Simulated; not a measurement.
**C7H7NO2: small, medium and large basis sets**

How large a basis does C7H7NO2 need? Two functionals are run in growing sets.

Method: one geometry, several basis sets; program: unnamed code, Gaussian basis.

Levels to be run: PBE0-D4/def2-SVP; ωB97M-V/def2-SVP; PBE0-D4/def2-QZVPP; ωB97M-V/def2-QZVPP; the functionals' def2-TZVPP values are taken from earlier runs.

### Step 1. The relaxed structure

An earlier PBE0-D4 in a triple-zeta def2 set relaxation fixed the geometry.

SMILES `Cc1cccc([N+](=O)[O-])c1`, 17 atoms, charge 0, spin multiplicity 1.

Atoms are counted from 1 here; the program's logs count them from 0.

Bond lengths: C1–C2 1.498 Å, C1–H11 1.091 Å, C1–H12 1.091 Å, C1–H13 1.094 Å, C2–C3 1.393 Å, C2–C10 1.389 Å, C3–C4 1.387 Å, C3–H14 1.085 Å, C4–C5 1.384 Å, C4–H15 1.083 Å, C5–C6 1.383 Å, C5–H16 1.081 Å, C6–N7 1.467 Å, C6–C10 1.383 Å, N7–O8 1.212 Å, N7–O9 1.212 Å, C10–H17 1.082 Å. Angles: C2–C1–H11 111.3°, C2–C1–H12 111.3°, C2–C1–H13 110.7°, H11–C1–H12 108.4°, H11–C1–H13 107.5°, H12–C1–H13 107.5°, C1–C2–C3 121.0°, C1–C2–C10 120.7°, C3–C2–C10 118.2°, C2–C3–C4 121.4°, C2–C3–H14 119.1°, C4–C3–H14 119.4°, C3–C4–C5 120.3°, C3–C4–H15 119.9°, C5–C4–H15 119.7°, C4–C5–C6 117.9°, C4–C5–H16 122.3°, C6–C5–H16 119.8° and more.

### Step 2. PBE0-D4 in def2-SVP

File in.yaml:

```yaml
crystal:
  periodic: [false, false, false]
  atoms:
    - {symbol: C, position_ang: [1.889371, -1.685416, -0.125884]}
    - {symbol: C, position_ang: [0.739401, -0.735335, -0.257986]}
    - {symbol: C, position_ang: [0.125727, -0.516800, -1.489646]}
    - {symbol: C, position_ang: [-0.921713, 0.381734, -1.626414]}
    - {symbol: C, position_ang: [-1.386046, 1.086433, -0.529512]}
    - {symbol: C, position_ang: [-0.774162, 0.860911, 0.689672]}
    - {symbol: N, position_ang: [-1.254457, 1.592036, 1.867662]}
    - {symbol: O, position_ang: [-2.167670, 2.372618, 1.708349]}
    - {symbol: O, position_ang: [-0.708321, 1.371418, 2.927009]}
    - {symbol: C, position_ang: [0.271031, -0.031280, 0.843818]}
    - {symbol: H, position_ang: [1.811846, -2.504192, -0.843015]}
    - {symbol: H, position_ang: [1.939828, -2.110794, 0.877330]}
    - {symbol: H, position_ang: [2.837870, -1.173266, -0.313716]}
    - {symbol: H, position_ang: [0.475435, -1.064577, -2.358537]}
    - {symbol: H, position_ang: [-1.382600, 0.531536, -2.595362]}
    - {symbol: H, position_ang: [-2.201962, 1.791966, -0.599034]}
    - {symbol: H, position_ang: [0.706403, -0.166994, 1.825267]}
basis:
  gaussian: {orbitals: def2-SVP}
hamiltonian: {xc: pbe0, dispersion: d4}
output: {orbitals: {seedname: orbitals}}
```

On the command line:

```
$ dft run in.yaml --threads 2 --pin off --events-out ev --progress --plain --max-ram 22528MiB --backend cpu
```

Standard output:

```text
Functional definition: PBE0
  name "PBE0"
  cite "Adamo & Barone, J. Chem. Phys. 110, 6158 (1999) doi:10.1063/1.478522"
  cite "Perdew, Burke & Ernzerhof, Phys. Rev. Lett. 77, 3865 (1996) doi:10.1103/PhysRevLett.77.3865"
  parent pbe
  parameter a = 0.25
  parameter kappa = 0.804
  parameter beta = 0.06672455060314922
  exchange = (1 - a)*pbe_x(kappa = kappa, mu = beta*pi^2/3) + a*exact_x
  correlation = pbe_c(beta = beta)
1970 factors; their error is unknown
mean field evaluation 1: about -12920.5881 eV, gradient 6.8e1 eV
mean field evaluation 2: about -12913.9864 eV, gradient 9.4e1 eV
mean field evaluation 4: about -12930.5109 eV, gradient 4.7e0 eV
mean field evaluation 8: about -12930.5573 eV, gradient 2.6e-1 eV
mean field evaluation 16: about -12930.5328 eV, gradient 7.8e-4 eV
mean field -12930.53284865 eV, -475.1883175580 hartree, gradient 3.9e-5 eV, S^2 0.000000; 0 other end points of the search recorded, 0 dependent functions left out
reference -12930.53287527 eV, -475.1883185362 hartree; 36, 36 occupied and 139, 139 virtual orbitals, 1970 factors
Total energy: -12930.94441862 eV, -475.2034424752 hartree
```

It took 5.5 s on 2 threads of AMD EPYC 7R13, shared host; peak memory 0.64 GiB.

### Step 3. ωB97M-V in def2-SVP

Changes to in.yaml since step 2:

```diff
@@ -22,3 +22,3 @@
   gaussian: {orbitals: def2-SVP}
-hamiltonian: {xc: pbe0, dispersion: d4}
+hamiltonian: {xc: {name: wB97M-V}}
 output: {orbitals: {seedname: orbitals}}
```

Launched as before.

Standard output, shortened:

```text
Functional definition: wB97M-V
  name "wB97M-V"
  cite "Mardirossian & Head-Gordon, J. Chem. Phys. 144, 214110 (2016) doi:10.1063/1.4952647"
  cite "Becke, J. Chem. Phys. 107, 8554 (1997) doi:10.1063/1.475007"
  cite "Vydrov & Van Voorhis, J. Chem. Phys. 133, 244103 (2010) doi:10.1063/1.3521275"
  # Of w^i u^j: cxij and so on, Table III.
[...]
  gx(w, u) = 1 - cx + cx01*u + cx10*w
  gss(w, u) = css00 + css04*u^4 + css10*w + css20*w^2 + css43*w^4*u^3
  gos(w, u) = cos00 + cos10*w + (cos20 + cos21*u)*w^2 + (cos60 + cos61*u)*w^6
[...]
      + integral(e_c_pw_mod_opposite_spin*gos(b97_w_opposite, b97_u_opposite)) + vv10(b, c)
1970 factors; their error is unknown
423 factors; integrals over basis functions are off by at most 6.5e-6 eV
[...]
mean field -12940.19919218 eV, -475.5435491306 hartree, gradient 2.7e-5 eV, S^2 0.000000; 0 other end points of the search recorded, 0 dependent functions left out
reference -12940.19923488 eV, -475.5435506998 hartree; 36, 36 occupied and 139, 139 virtual orbitals, 1970 factors
Total energy: -12940.19923488 eV, -475.5435506998 hartree
```

Run time: 15 s. Hardware: 2 threads of AMD EPYC 7R13, shared host; peak memory 0.82 GiB.

### Step 4. PBE0-D4 in def2-QZVPP

Changes to in.yaml since step 3:

```diff
@@ -21,4 +21,4 @@
 basis:
-  gaussian: {orbitals: def2-SVP}
-hamiltonian: {xc: {name: wB97M-V}}
+  gaussian: {orbitals: "def2-QZVPP.json"}
+hamiltonian: {xc: pbe0, dispersion: d4}
 output: {orbitals: {seedname: orbitals}}
```

On the command line:

```
$ dft run in.yaml --threads 2 --pin off --events-out ev --progress --plain --max-ram 22528MiB --backend cuda --devices 0, --max-vram 18GiB
```

Standard output:

```text
Functional definition: PBE0
  name "PBE0"
  cite "Adamo & Barone, J. Chem. Phys. 110, 6158 (1999) doi:10.1063/1.478522"
  cite "Perdew, Burke & Ernzerhof, Phys. Rev. Lett. 77, 3865 (1996) doi:10.1103/PhysRevLett.77.3865"
  parent pbe
  parameter a = 0.25
  parameter kappa = 0.804
  parameter beta = 0.06672455060314922
  exchange = (1 - a)*pbe_x(kappa = kappa, mu = beta*pi^2/3) + a*exact_x
  correlation = pbe_c(beta = beta)
2158 factors; their error is unknown
mean field evaluation 1: about -12931.8205 eV, gradient 8.1e1 eV
mean field evaluation 2: about -12923.5763 eV, gradient 1.0e2 eV
mean field evaluation 4: about -12945.4307 eV, gradient 7.4e0 eV
mean field evaluation 8: about -12945.5557 eV, gradient 6.6e-2 eV
mean field evaluation 16: about -12945.5655 eV, gradient 7.3e-4 eV
mean field -12945.56550215 eV, -475.7407573847 hartree, gradient 1.8e-5 eV, S^2 0.000000; 0 other end points of the search recorded, 0 dependent functions left out
reference -12945.56554591 eV, -475.7407589927 hartree; 36, 36 occupied and 744, 744 virtual orbitals, 2158 factors
Total energy: -12945.97708925 eV, -475.7558829316 hartree
```

Wall time 3.5 s (1 × H100 (card shared with other runs) with 2 threads of AMD EPYC 7R13, shared host); peak host memory 1.4 GiB.

### Step 5. ωB97M-V in def2-QZVPP

Changes to in.yaml since step 4:

```diff
@@ -22,3 +22,3 @@
   gaussian: {orbitals: "def2-QZVPP.json"}
-hamiltonian: {xc: pbe0, dispersion: d4}
+hamiltonian: {xc: {name: wB97M-V}}
 output: {orbitals: {seedname: orbitals}}
```

Launched as before.

Standard output, shortened:

```text
Functional definition: wB97M-V
  name "wB97M-V"
  cite "Mardirossian & Head-Gordon, J. Chem. Phys. 144, 214110 (2016) doi:10.1063/1.4952647"
  cite "Becke, J. Chem. Phys. 107, 8554 (1997) doi:10.1063/1.475007"
  cite "Vydrov & Van Voorhis, J. Chem. Phys. 133, 244103 (2010) doi:10.1063/1.3521275"
  # Of w^i u^j: cxij and so on, Table III.
[...]
  gx(w, u) = 1 - cx + cx01*u + cx10*w
  gss(w, u) = css00 + css04*u^4 + css10*w + css20*w^2 + css43*w^4*u^3
  gos(w, u) = cos00 + cos10*w + (cos20 + cos21*u)*w^2 + (cos60 + cos61*u)*w^6
[...]
      + integral(e_c_pw_mod_opposite_spin*gos(b97_w_opposite, b97_u_opposite)) + vv10(b, c)
2158 factors; their error is unknown
568 factors; integrals over basis functions are off by at most 7.9e-6 eV
[...]
mean field -12955.71313850 eV, -476.1136761420 hartree, gradient 2.0e-5 eV, S^2 0.000000; 0 other end points of the search recorded, 0 dependent functions left out
reference -12955.71320650 eV, -476.1136786409 hartree; 36, 36 occupied and 744, 744 virtual orbitals, 2158 factors
Total energy: -12955.71320650 eV, -476.1136786409 hartree
```

Run time: 8.6 s. Hardware: 1 × H100 (card shared with other runs) with 2 threads of AMD EPYC 7R13, shared host; peak host memory 1.4 GiB.

### Step 6. Functionals by basis

The def2-TZVPP values come from earlier runs at the same geometry.

| functional | basis | functions | energy (eV) | from the largest (eV) | HOMO (eV) | LUMO (eV) |
| --- | --- | --- | --- | --- | --- | --- |
| PBE0-D4 | def2-SVP | 175 | -12930.9444 | 15.033 | -7.74 | -2.26 |
| PBE0-D4 | def2-TZVPP | 408 | -12945.3104 | 0.667 | -7.75 | -2.39 |
| PBE0-D4 | def2-QZVPP | 780 | -12945.9771 | 0.000 | -7.76 | -2.44 |
| ωB97M-V | def2-SVP | 175 | -12940.1992 | 15.514 | -9.79 | -0.08 |
| ωB97M-V | def2-TZVPP | 408 | -12955.0851 | 0.628 | -9.81 | -0.27 |
| ωB97M-V | def2-QZVPP | 780 | -12955.7132 | 0.000 | -9.82 | -0.33 |

### Step 7. Summary of results

```
                                       quantity           value
PBE0-D4: double and triple zeta above quadruple  15.03, 0.67 eV
ωB97M-V: double and triple zeta above quadruple  15.51, 0.63 eV
```

What this shows: For PBE0-D4 the step from double to triple zeta gains 14.37 eV and the next only 0.67 eV. Total energies overstate the basis error of differences, where much of it tends to cancel.
